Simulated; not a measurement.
# InRh: properties at the relaxed cell

This session takes InRh and sets out to relax it again with other functionals.

Method: DFT PBE, scalar-relativistic, plane waves, PAW.

1 further run of the same task is left out (set aside as unsound or not needed).

**1. The structure to begin with**

It takes space group Pm-3m (No. 221, cubic). The conventional cell has a = 3.237 Å, b = 3.237 Å, c = 3.237 Å, α = 90.00°, β = 90.00°, γ = 90.00°. Around In (site symmetry m-3m) lie 8 Rh at 2.80 Å. Rh (site symmetry m-3m) has 8 In at 2.80 Å as nearest neighbours.

As a file:

```xyz
2
Lattice="3.2370 0.0000 0.0000 0.0000 3.2370 0.0000 0.0000 0.0000 3.2370" Properties=species:S:1:pos:R:3 pbc="T T T"
In    1.6185    1.6185    1.6185
Rh    0.0000    0.0000    0.0000
```

It is the result of an earlier relaxation at this level (volume 16.96 Å³/atom; gap on the mesh: none (metal)).

**2. The cell under LDA**

File input.yaml:

```yaml
crystal:
  lattice:
    - [3.2370333809, 0.0, 0.0]
    - [0.0, 3.2370333809, 0.0]
    - [0.0, 0.0, 3.2370333809]
  atoms:
    - { symbol: In, position: [0.5, 0.5, 0.5] }
    - { symbol: Rh, position: [0.0, 0.0, 0.0] }
basis:
  ecutwfc: 420
kpoints:
  mp_grid: { grid: [14, 14, 14] }
hamiltonian:
  xc: lda
scf:
  occupations: { method: gaussian, width: 0.1 }
output:
  forces: true
  stress: true
  eigenvalues: true
relax:
  adjacent_minimum: "off"
  f_tol: 0.005
  max_steps: 50
  cell: { stress_tol: 0.05 }
```

Launch:

```
$ dft run input.yaml --threads 1 --pin off --max-ram 2560MiB --backend cpu --events-out ev --progress --plain --runs-dir out
```

Standard output:

```text
Warning: RAYON_NUM_THREADS=1 ignored (pool sized by the plan → 1); use --threads N
Engine: dft, aarch64-unknown-linux-gnu
Pseudopotentials: kind: paw
Pseudopotential: In, paw, valence charge 13, recommended cutoff 420 eV (normal), In.paw
Pseudopotential: Rh, paw, valence charge 17, recommended cutoff 420 eV (normal), Rh.paw
Functional definition: SPW92
  exchange = slater_x
  correlation = pw_c
Crystal: 2 atoms, lattice volume = 33.919 Å³
Basis set: ecut = 420 eV, 691 PW (Γ)
Bands: 19, of which v1, the nominal top of the filled ones, is band 15 counted from 1 (14 counted from 0)
Symmetry: 48 space group operations
Space group: Pm-3m (ITA 221), of the structure as read, at distance tolerance 3.2e-5 Å
k-points: 120 of 2744
Non-local potential: In, projectors of the file, l = 0: 2, l = 1: 2, l = 2: 2, l = 3: 2
Non-local potential: Rh, projectors of the file, l = 0: 3, l = 1: 2, l = 2: 2, l = 3: 1
PAW form: soft (Blöchl's): semilocal exchange-correlation on the pseudo side does not see the compensation charge
PAW frozen core: In, regenerated for the run's functional, and the local potential with it (the file was generated under x = pbe(κ = 0.804, μ = 0.2195149727645171), c = pbe(β = 0.06672455060314922))
PAW frozen core: Rh, regenerated for the run's functional, and the local potential with it (the file was generated under x = pbe(κ = 0.804, μ = 0.2195149727645171), c = pbe(β = 0.06672455060314922))
PAW one-centre angular grid: In, 590 points (default); XC on 64 Gauss nodes
PAW one-centre angular grid: Rh, 590 points (default); XC on 64 Gauss nodes
Initial density: superposition of atomic densities (neutral atoms: chi_scale 0, normalization atom), corrected by the library's trained network
Initial wavefunctions: pseudopotential atomic-orbital guess
Functional: x = slater, c = lda
SCF iter   1: F=—  HF=-11736.625803 eV  |F-HF|=—  |Δ(HF+E_count)|=         —  Δρ=1.36e-2  dr2=6.48e-2  ethr=1.77e-3  ⟨swp⟩=5.7  Hψ=9793  notcnv=0
preconditioner: auto → none  [metal: Δε(μ)=0.009 eV  Ē_g=13.307 eV  σ=0.100 eV  W_gap=0.05  n_scr=6 (ndim 8)  ℏωp=29.9 eV  f_vac=0.000  D(μ)=1.35/eV (n_scr^D=6)  sad-step TF]
SCF iter   2: F=—  HF=-11736.616669 eV  |F-HF|=—  |Δ(HF+E_count)|=   9.13e-3  Δρ=7.68e-3  dr2=2.53e-2  ethr=2.16e-4  ⟨swp⟩=1.1  Hψ=3249  notcnv=0
SCF iter   3: F=—  HF=-11736.611500 eV  |F-HF|=—  |Δ(HF+E_count)|=   5.17e-3  Δρ=1.55e-3  dr2=4.95e-4  ethr=8.44e-5  ⟨swp⟩=2.0  Hψ=2626  notcnv=0
SCF iter   4: F=—  HF=-11736.611313 eV  |F-HF|=—  |Δ(HF+E_count)|=   1.88e-4  Δρ=2.63e-4  dr2=1.61e-5  ethr=1.65e-6  ⟨swp⟩=2.0  Hψ=3088  notcnv=0
SCF iter   5: F=—  HF=-11736.611311 eV  |F-HF|=—  |Δ(HF+E_count)|=   1.62e-6  Δρ=5.81e-5  dr2=4.62e-7  ethr=5.38e-8  ⟨swp⟩=2.5  Hψ=3715  notcnv=0
SCF iter   6: F=-11736.611311 eV  HF=-11736.611311 eV  |F-HF|=3.07e-10  |Δ(HF+E_count)|=   5.50e-8  Δρ=6.34e-6  dr2=4.41e-9  ethr=3.33e-10  ⟨swp⟩=6.6  Hψ=10481  notcnv=0
SCF 1 converged in 6 iterations: F = -11736.611311 eV  dr2 = 4.41e-9
relax step   1: F+E_penalty+E_count = -11736.61131094 eV  Δ(F+E_penalty+E_count) = +0.000e0 eV  max|allowed force component| = 2.478e-29 eV/Å  Δτ_max = 0.0000 Å  P = -11.339 GPa  Ω = 33.919 Å³  (6 SCF iters, dr2 threshold 1.00e-7 eV, accepted)
Crystal: 2 atoms, lattice volume = 29.196 Å³
Basis set: ecut = 420 eV, 587 PW (Γ)
Initial density: handed on by an earlier stage of this run
Initial wavefunctions: those handed on with the density
iter 1 solved again at ethr=1.47e-4 eV; its pass at ethr=3.10e-3 eV (dr2=4.41e-2 eV) is discarded
SCF iter   1: F=—  HF=-11736.587784 eV  |F-HF|=—  |Δ(HF+E_count)|=         —  Δρ=1.18e-2  dr2=4.45e-2  ethr=1.47e-4  ⟨swp⟩=1.0  Hψ=12818  notcnv=0
preconditioner: auto → none  [metal: Δε(μ)=0.033 eV  Ē_g=14.545 eV  σ=0.100 eV  W_gap=0.18  n_scr=6 (ndim 8)  ℏωp=32.2 eV  f_vac=0.000  D(μ)=1.06/eV (n_scr^D=6)]
SCF iter   2: F=—  HF=-11736.579257 eV  |F-HF|=—  |Δ(HF+E_count)|=   8.53e-3  Δρ=3.64e-3  dr2=2.76e-3  ethr=1.47e-4  ⟨swp⟩=2.0  Hψ=2829  notcnv=0
SCF iter   3: F=—  HF=-11736.578790 eV  |F-HF|=—  |Δ(HF+E_count)|=   4.67e-4  Δρ=9.35e-4  dr2=1.49e-4  ethr=9.21e-6  ⟨swp⟩=1.4  Hψ=2345  notcnv=0
SCF iter   4: F=—  HF=-11736.578781 eV  |F-HF|=—  |Δ(HF+E_count)|=   9.21e-6  Δρ=1.34e-4  dr2=2.29e-6  ethr=4.97e-7  ⟨swp⟩=2.6  Hψ=4019  notcnv=0
iter 5 did not close the SCF: its close was put off for the readings that it lacked (scf_convergence_deferred on its scf_iter line)
SCF iter   5: F=-11736.578781 eV  HF=-11736.578781 eV  |F-HF|=3.35e-8  |Δ(HF+E_count)|=   2.21e-7  Δρ=4.52e-5  dr2=9.55e-8  ethr=7.63e-9  ⟨swp⟩=2.1  Hψ=3232  notcnv=0
SCF iter   6: F=-11736.578781 eV  HF=-11736.578781 eV  |F-HF|=2.24e-10  |Δ(HF+E_count)|=   4.30e-8  Δρ=2.44e-6  dr2=7.66e-10  ethr=3.18e-10  ⟨swp⟩=2.6  Hψ=8884  notcnv=0
SCF 2 converged in 6 iterations: F = -11736.578781 eV  dr2 = 7.66e-10
relax step   2: F+E_penalty+E_count = -11736.57878085 eV  Δ(F+E_penalty+E_count) = +3.253e-2 eV  max|allowed force component| = 2.728e-30 eV/Å  Δτ_max = 0.0000 Å  P = +18.081 GPa  Ω = 29.196 Å³  energy of the carried Pulay correction = +1.953e-3 eV  (6 SCF iters, dr2 threshold 2.00e-7 eV, rejected (line search))
Crystal: 2 atoms, lattice volume = 31.929 Å³
Basis set: ecut = 420 eV, 619 PW (Γ)
iter 1 solved again at ethr=5.76e-5 eV; its pass at ethr=3.10e-3 eV (dr2=1.73e-2 eV) is discarded
SCF iter   1: F=—  HF=-11736.702554 eV  |F-HF|=—  |Δ(HF+E_count)|=         —  Δρ=6.92e-3  dr2=1.77e-2  ethr=5.76e-5  ⟨swp⟩=1.0  Hψ=12947  notcnv=0
preconditioner: auto → none  [metal: Δε(μ)=0.024 eV  Ē_g=13.819 eV  σ=0.100 eV  W_gap=0.13  n_scr=6 (ndim 8)  ℏωp=30.8 eV  f_vac=0.000  D(μ)=1.37/eV (n_scr^D=6)]
SCF iter   2: F=—  HF=-11736.699363 eV  |F-HF|=—  |Δ(HF+E_count)|=   3.19e-3  Δρ=2.17e-3  dr2=1.11e-3  ethr=5.76e-5  ⟨swp⟩=2.0  Hψ=2619  notcnv=0
SCF iter   3: F=—  HF=-11736.699176 eV  |F-HF|=—  |Δ(HF+E_count)|=   1.87e-4  Δρ=5.18e-4  dr2=4.97e-5  ethr=3.72e-6  ⟨swp⟩=1.3  Hψ=2347  notcnv=0
SCF iter   4: F=—  HF=-11736.699174 eV  |F-HF|=—  |Δ(HF+E_count)|=   1.91e-6  Δρ=7.98e-5  dr2=8.33e-7  ethr=1.66e-7  ⟨swp⟩=2.8  Hψ=3825  notcnv=0
SCF iter   5: F=—  HF=-11736.699174 eV  |F-HF|=—  |Δ(HF+E_count)|=   8.26e-7  Δρ=2.87e-5  dr2=5.26e-8  ethr=2.78e-9  ⟨swp⟩=2.3  Hψ=3463  notcnv=0
SCF iter   6: F=—  HF=-11736.699174 eV  |F-HF|=—  |Δ(HF+E_count)|=   1.14e-8  Δρ=1.80e-6  dr2=3.65e-10  ethr=1.75e-10  ⟨swp⟩=1.5  Hψ=2380  notcnv=0
SCF iter   7: F=-11736.699174 eV  HF=-11736.699174 eV  |F-HF|=3.64e-12  |Δ(HF+E_count)|=  6.91e-11  Δρ=2.25e-7  dr2=4.25e-12  ethr=1.00e-12  ⟨swp⟩=6.0  Hψ=10761  notcnv=0
SCF 3 converged in 7 iterations: F = -11736.699174 eV  dr2 = 4.25e-12
relax step   3: F+E_penalty+E_count = -11736.69917352 eV  Δ(F+E_penalty+E_count) = -8.786e-2 eV  max|allowed force component| = 2.301e-30 eV/Å  Δτ_max = 0.0000 Å  P = -2.079 GPa  Ω = 31.929 Å³  energy of the carried Pulay correction = +7.887e-4 eV  (7 SCF iters, accepted)
Crystal: 2 atoms, lattice volume = 31.514 Å³
iter 1 solved again at ethr=1.67e-6 eV; its pass at ethr=3.10e-3 eV (dr2=5.00e-4 eV) is discarded
SCF iter   1: F=—  HF=-11736.701712 eV  |F-HF|=—  |Δ(HF+E_count)|=         —  Δρ=1.10e-3  dr2=4.46e-4  ethr=1.67e-6  ⟨swp⟩=1.3  Hψ=12492  notcnv=0
preconditioner: auto → none  [metal: Δε(μ)=0.026 eV  Ē_g=13.916 eV  σ=0.100 eV  W_gap=0.15  n_scr=6 (ndim 8)  ℏωp=31.0 eV  f_vac=0.000  D(μ)=1.28/eV (n_scr^D=6)]
SCF iter   2: F=—  HF=-11736.701631 eV  |F-HF|=—  |Δ(HF+E_count)|=   8.08e-5  Δρ=3.21e-4  dr2=2.55e-5  ethr=1.49e-6  ⟨swp⟩=2.0  Hψ=2623  notcnv=0
SCF iter   3: F=—  HF=-11736.701628 eV  |F-HF|=—  |Δ(HF+E_count)|=   2.97e-6  Δρ=7.89e-5  dr2=1.03e-6  ethr=8.50e-8  ⟨swp⟩=1.5  Hψ=2402  notcnv=0
iter 4 did not close the SCF: its close was put off for the readings that it lacked (scf_convergence_deferred on its scf_iter line)
SCF iter   4: F=-11736.701628 eV  HF=-11736.701628 eV  |F-HF|=7.07e-9  |Δ(HF+E_count)|=   5.75e-8  Δρ=1.02e-5  dr2=1.17e-8  ethr=3.42e-9  ⟨swp⟩=2.6  Hψ=4081  notcnv=0
iter 5 did not close the SCF: its close was put off for the readings that it lacked (scf_convergence_deferred on its scf_iter line)
SCF iter   5: F=-11736.701628 eV  HF=-11736.701628 eV  |F-HF|=8.37e-11  |Δ(HF+E_count)|=   2.42e-9  Δρ=3.64e-6  dr2=9.13e-10  ethr=3.91e-11  ⟨swp⟩=2.0  Hψ=3070  notcnv=0
SCF iter   6: F=-11736.701628 eV  HF=-11736.701628 eV  |F-HF|=1.82e-12  |Δ(HF+E_count)|=  1.55e-10  Δρ=5.30e-7  dr2=2.17e-11  ethr=3.04e-12  ⟨swp⟩=1.1  Hψ=6394  notcnv=0
SCF 4 converged in 6 iterations: F = -11736.701628 eV  dr2 = 2.17e-11
relax step   4: F+E_penalty+E_count = -11736.70162821 eV  Δ(F+E_penalty+E_count) = -2.455e-3 eV  max|allowed force component| = 1.946e-29 eV/Å  Δτ_max = 0.0000 Å  P = +0.347 GPa  Ω = 31.514 Å³  energy of the carried Pulay correction = +9.592e-4 eV  (6 SCF iters, dr2 threshold 2.00e-7 eV, accepted)
Crystal: 2 atoms, lattice volume = 31.570 Å³
iter 1 solved again at ethr=2.76e-8 eV; its pass at ethr=3.10e-3 eV (dr2=8.28e-6 eV) is discarded
SCF iter   1: F=—  HF=-11736.701668 eV  |F-HF|=—  |Δ(HF+E_count)|=         —  Δρ=1.49e-4  dr2=8.28e-6  ethr=2.76e-8  ⟨swp⟩=2.0  Hψ=12140  notcnv=0
preconditioner: auto → none  [metal: Δε(μ)=0.026 eV  Ē_g=13.903 eV  σ=0.100 eV  W_gap=0.15  n_scr=6 (ndim 8)  ℏωp=31.0 eV  f_vac=0.000  D(μ)=1.29/eV (n_scr^D=6)]
SCF iter   2: F=—  HF=-11736.701667 eV  |F-HF|=—  |Δ(HF+E_count)|=   1.52e-6  Δρ=4.40e-5  dr2=4.83e-7  ethr=2.76e-8  ⟨swp⟩=2.0  Hψ=2582  notcnv=0
iter 3 did not close the SCF: its close was put off for the readings that it lacked (scf_convergence_deferred on its scf_iter line)
SCF iter   3: F=-11736.701667 eV  HF=-11736.701667 eV  |F-HF|=6.20e-9  |Δ(HF+E_count)|=   7.88e-8  Δρ=1.07e-5  dr2=1.85e-8  ethr=1.61e-9  ⟨swp⟩=1.6  Hψ=2411  notcnv=0
iter 4 did not close the SCF: its close was put off for the readings that it lacked (scf_convergence_deferred on its scf_iter line)
SCF iter   4: F=-11736.701667 eV  HF=-11736.701667 eV  |F-HF|=4.73e-11  |Δ(HF+E_count)|=  8.15e-10  Δρ=1.17e-6  dr2=1.19e-10  ethr=6.18e-11  ⟨swp⟩=2.5  Hψ=3950  notcnv=0
iter 5 did not close the SCF: its close was put off for the readings that it lacked (scf_convergence_deferred on its scf_iter line)
SCF iter   5: F=-11736.701667 eV  HF=-11736.701667 eV  |F-HF|=7.28e-12  |Δ(HF+E_count)|=  3.64e-12  Δρ=3.86e-7  dr2=1.44e-11  ethr=1.00e-12  ⟨swp⟩=2.0  Hψ=2942  notcnv=0
SCF iter   6: F=-11736.701667 eV  HF=-11736.701667 eV  |F-HF|=1.82e-12  |Δ(HF+E_count)|=  7.28e-12  Δρ=1.48e-7  dr2=2.13e-12  ethr=1.00e-12  ⟨swp⟩=1.0  Hψ=5040  notcnv=0
SCF 5 converged in 6 iterations: F = -11736.701667 eV  dr2 = 2.13e-12
relax step   5: F+E_penalty+E_count = -11736.70166678 eV  Δ(F+E_penalty+E_count) = -3.857e-5 eV  max|allowed force component| = 2.130e-29 eV/Å  Δτ_max = 0.0000 Å  P = +0.004 GPa  Ω = 31.570 Å³  energy of the carried Pulay correction = +9.357e-4 eV  (6 SCF iters, dr2 threshold 2.00e-7 eV, accepted)
Initial wavefunctions: pseudopotential atomic-orbital guess (no wavefunctions were taken with the density)
iter 1 solved again at ethr=1.38e-8 eV; its pass at ethr=3.10e-3 eV (dr2=4.14e-6 eV) is discarded
SCF iter   1: F=—  HF=-11736.700706 eV  |F-HF|=—  |Δ(HF+E_count)|=         —  Δρ=1.31e-4  dr2=6.57e-7  ethr=1.38e-8  ⟨swp⟩=3.6  Hψ=17120  notcnv=0
SCF iter   2: F=—  HF=-11736.700704 eV  |F-HF|=—  |Δ(HF+E_count)|=   1.92e-6  Δρ=6.19e-5  dr2=1.39e-7  ethr=2.19e-9  ⟨swp⟩=2.0  Hψ=2880  notcnv=0
SCF iter   3: F=—  HF=-11736.700704 eV  |F-HF|=—  |Δ(HF+E_count)|=   3.21e-8  Δρ=1.24e-5  dr2=8.30e-9  ethr=4.63e-10  ⟨swp⟩=1.8  Hψ=3036  notcnv=0
SCF iter   4: F=—  HF=-11736.700704 eV  |F-HF|=—  |Δ(HF+E_count)|=   1.23e-9  Δρ=1.03e-6  dr2=8.63e-11  ethr=2.77e-11  ⟨swp⟩=2.0  Hψ=3075  notcnv=0
iter 5 did not close the SCF: its close was put off for the readings that it lacked (scf_convergence_deferred on its scf_iter line)
SCF iter   5: F=-11736.700704 eV  HF=-11736.700704 eV  |F-HF|=1.82e-12  |Δ(HF+E_count)|=  2.00e-11  Δρ=1.44e-7  dr2=4.17e-12  ethr=1.00e-12  ⟨swp⟩=1.4  Hψ=2430  notcnv=0
SCF iter   6: F=-11736.700704 eV  HF=-11736.700704 eV  |F-HF|=1.82e-12  |Δ(HF+E_count)|=  1.82e-12  Δρ=2.50e-8  dr2=1.52e-13  ethr=1.00e-12  ⟨swp⟩=4.0  Hψ=9391  notcnv=0
SCF 6 converged in 6 iterations: F = -11736.700704 eV  dr2 = 1.52e-13
relax step   6: F+E_penalty+E_count = -11736.70070416 eV  Δ(F+E_penalty+E_count) = +9.626e-4 eV  max|allowed force component| = 1.341e-29 eV/Å  Δτ_max = 0.0000 Å  P = +0.008 GPa  Ω = 31.570 Å³  stress off target by 8.46e-3 GPa  SCF on the basis re-selected at this cell (its energy is not comparable with the rows above)  (6 SCF iters)
basis re-selected at this cell: Δ(F+E_penalty+E_count) = +9.626e-4 eV, ΔP = +0.005 GPa vs the last step (what re-selecting the basis moved, of the pressure what is left beyond the Pulay correction that the steps carried, after the strain that the cell walked since its last selection, with what the two solves' SCF thresholds leave and, on support functions, any second-order correction that the steps lacked; it is no measure of the basis error at this ecutwfc). This SCF's stress stands 8.46e-3 GPa from its target on what of the cell is left free (relax.cell.stress_tol is 5.00e-2 GPa) and its largest allowed force component is 1.34e-29 eV/Å (relax.f_tol is 5.00e-3 eV/Å): within both
SCF converged after 6 iterations
Free energy (F): -11736.700704 eV
Harris-Foulkes:  -11736.700704 eV  (|F-HF|=1.82e-12)
Internal energy: -11736.694261 eV  (E = F + TS)
E sigma→0 (E₀):  -11736.697483 eV
Entropy (-TS):   -0.006443 eV (-3.221 meV/atom)
Fermi energy:    18.645012 eV
--- Per-component energies (eV) ---
  E_band       = -62.112865
  E_kinetic    = 825.422006
  E_local      = -2564.229479  (includes V_loc(G=0)·N_el)
  E_nonlocal   = 734.167991
  E_hartree    = 953.762494
  E_xc         = -436.082831
  E_vxc        = -381.897887  (∫ρ·V_xc dr)
  E_paw        = -7482.899052  (= ΣΔE_a)
  E_vpaw       = -583.101248  (= ΣTr[D̂ρ^β])
  E_aug_tail   = 0.000777  (compensation charges beyond the density's cutoff)
  E_ewald      = -3767.743185
  E_core_change = 0.907019  (= ΣΔE_core)
  E_smearing   = -0.006443  (= −TS)
  E_closure    = 0.000000  (closes the sum)
  Σ components = -11736.700704   (vs F -11736.700704, Δ=0.00e0)
--- Forces (eV/Å), atoms counted from 1 ---
  atom   1  In     0.00000000    -0.00000000    -0.00000000
  atom   2  Rh    -0.00000000     0.00000000     0.00000000
  max |Σ_I F_I| component: 2.37e-29 eV/Å
--- Stress (GPa, compression-positive) ---
        0.008457       0.000000      -0.000000
        0.000000       0.008457      -0.000000
       -0.000000      -0.000000       0.008457
  P = ⅓ Tr σ = 0.0085 GPa (0.085 kbar)
--- Band table (eV; the first three rows and the last of 120) ---
  k-point 0: bands = ["-59.4746", "-27.4556", "-27.4556", "-27.4556", "3.5914", "3.5914", "4.1503", "4.1503", "4.1503", "7.8321", "15.0834", "15.0834", "17.3609", "17.3609", "17.3609", "23.2224", "23.2224", "23.2224", "29.9069"]
  k-point 1: bands = ["-59.4743", "-27.4596", "-27.4554", "-27.4554", "3.5961", "3.6152", "4.1437", "4.1437", "4.1528", "7.9223", "15.0813", "15.0977", "17.2570", "17.2570", "17.3541", "22.6956", "23.4365", "23.4365", "30.1403"]
  k-point 2: bands = ["-59.4737", "-27.4705", "-27.4546", "-27.4546", "3.6091", "3.6817", "4.1253", "4.1253", "4.1598", "8.1923", "15.0751", "15.1141", "16.9920", "16.9920", "17.3350", "21.5372", "24.0321", "24.0321", "30.2055"]
  k-point 119: bands = ["-59.4613", "-27.5186", "-27.5186", "-27.5186", "3.7993", "3.7993", "3.7993", "4.4512", "4.4512", "13.6144", "13.6144", "13.6144", "18.1474", "18.1474", "18.8663", "23.0428", "23.0428", "23.0428", "24.4973"]
--- Relaxed structure (5 steps of the walk, 4 accepted, 1 SCFs on fresh bases) ---
  F+E_penalty+E_count = -11736.70070416 eV   max|allowed force component| = 1.341e-29 eV/Å   (the final SCF, on the basis selected at the relaxed cell)
  cell:  # Å, volume = 31.5703 Å³
    - [3.160528580649746, -3.4907480242018654e-34, 3.8117363482664044e-34]
    - [-3.4907480242018654e-34, 3.160528580649746, 0.0]
    - [2.5277830520082475e-34, 0.0, 3.160528580649746]
  atoms:
    - { symbol: In, position: [0.49999999999999994, 0.49999999999999994, 0.49999999999999994] }
    - { symbol: Rh, position: [-2.8183326532697646e-47, 2.2546661226158118e-48, -1.1273330613079059e-48] }
```

Wall time 24 s (1 thread of Arm Neoverse V2, shared host); peak memory 0.36 GiB.

Step by step:

| step | energy from step 1 (eV/cell) | largest force component (eV/Å) | pressure (GPa) | volume (Å³) |
| --- | --- | --- | --- | --- |
| 1 | 0.0000 | 0.0000 | -11.34 | 33.92 |
| 2 | 0.0325 | 0.0000 | 18.08 | 29.20 |
| 3 | -0.0879 | 0.0000 | -2.08 | 31.93 |
| 4 | -0.0903 | 0.0000 | 0.35 | 31.51 |
| 5 | -0.0904 | 0.0000 | 0.00 | 31.57 |
| 6 | -0.0894 | 0.0000 | 0.01 | 31.57 |

Step 1 is the start. Step 6 repeats the geometry before it on a plane-wave basis chosen anew for that cell, so its energy need not be comparable with the rows above. Step 2 was tried and not accepted.

|  | before | after | change |
| --- | --- | --- | --- |
| a (Å) | 3.237 | 3.161 | -2.4 % |
| b (Å) | 3.237 | 3.161 | -2.4 % |
| c (Å) | 3.237 | 3.161 | -2.4 % |
| volume (Å³/atom) | 16.96 | 15.79 | -6.9 % |
| shortest distance (Å) | 2.803 | 2.737 | -2.4 % |
| space group (0.01 Å) | Pm-3m | Pm-3m | same |

Forces and stress were held to the start's 48 operations: a distortion of lower symmetry was not tested.

**3. Variant: occupations.method fermi_dirac, occupations.width 0.01**

File input.yaml:

```yaml
crystal:
  lattice:
    - [3.1605285806, 0.0, 0.0]
    - [0.0, 3.1605285806, 0.0]
    - [0.0, 0.0, 3.1605285806]
  atoms:
    - { symbol: In, position: [0.5, 0.5, 0.5] }
    - { symbol: Rh, position: [0.0, 0.0, 0.0] }
basis:
  ecutwfc: 420
kpoints:
  mp_grid: { grid: [14, 14, 14] }
hamiltonian:
  xc: lda
scf:
  occupations: { method: fermi_dirac, width: 0.01 }
output:
  forces: true
  eigenvalues: true
  stress: true
```

Launch:

```
$ dft run input.yaml --threads 1 --pin off --max-ram 2560MiB --backend cpu --events-out ev --progress --plain --runs-dir out
```

Standard output (excerpt; [...] marks lines left out):

```text
Warning: RAYON_NUM_THREADS=1 ignored (pool sized by the plan → 1); use --threads N
[...]
Pseudopotentials: kind: paw
Pseudopotential: In, paw, valence charge 13, recommended cutoff 420 eV (normal), In.paw
Pseudopotential: Rh, paw, valence charge 17, recommended cutoff 420 eV (normal), Rh.paw
Functional definition: SPW92
[...]
Crystal: 2 atoms, lattice volume = 31.570 Å³
Basis set: ecut = 420 eV, 619 PW (Γ)
[...]
  atom   2  Rh    -0.00000000     0.00000000     0.00000000
[...]
--- Stress (GPa, compression-positive) ---
       -0.021592       0.000000       0.000000
       -0.000000      -0.021592       0.000000
       -0.000000       0.000000      -0.021592
  P = ⅓ Tr σ = -0.0216 GPa (-0.216 kbar)
--- Band table (eV; the first three rows and the last of 120) ---
  k-point 0: bands = ["-59.4794", "-27.4602", "-27.4602", "-27.4602", "3.5936", "3.5936", "4.1526", "4.1526", "4.1526", "7.8324", "15.0801", "15.0801", "17.3580", "17.3580", "17.3580", "23.2227", "23.2227", "23.2227", "29.9065"]
[...]
```

Run time: 3.5 s. Hardware: 1 thread of Arm Neoverse V2, shared host; peak memory 0.33 GiB.

```
    run     ending       energy change  pressure (GPa)  gap (eV)  force (eV/Å)  cycles   time
 step 2  converged                   0             0.0      0.00          0.00       -   24 s
variant  converged  0.0 meV/atom (σ→0)             0.0      0.00          0.00       6  3.5 s
```

Changing the smearing leaves the energy as it was (0.0 meV/atom).

(Part 1 of 3 ends here.)
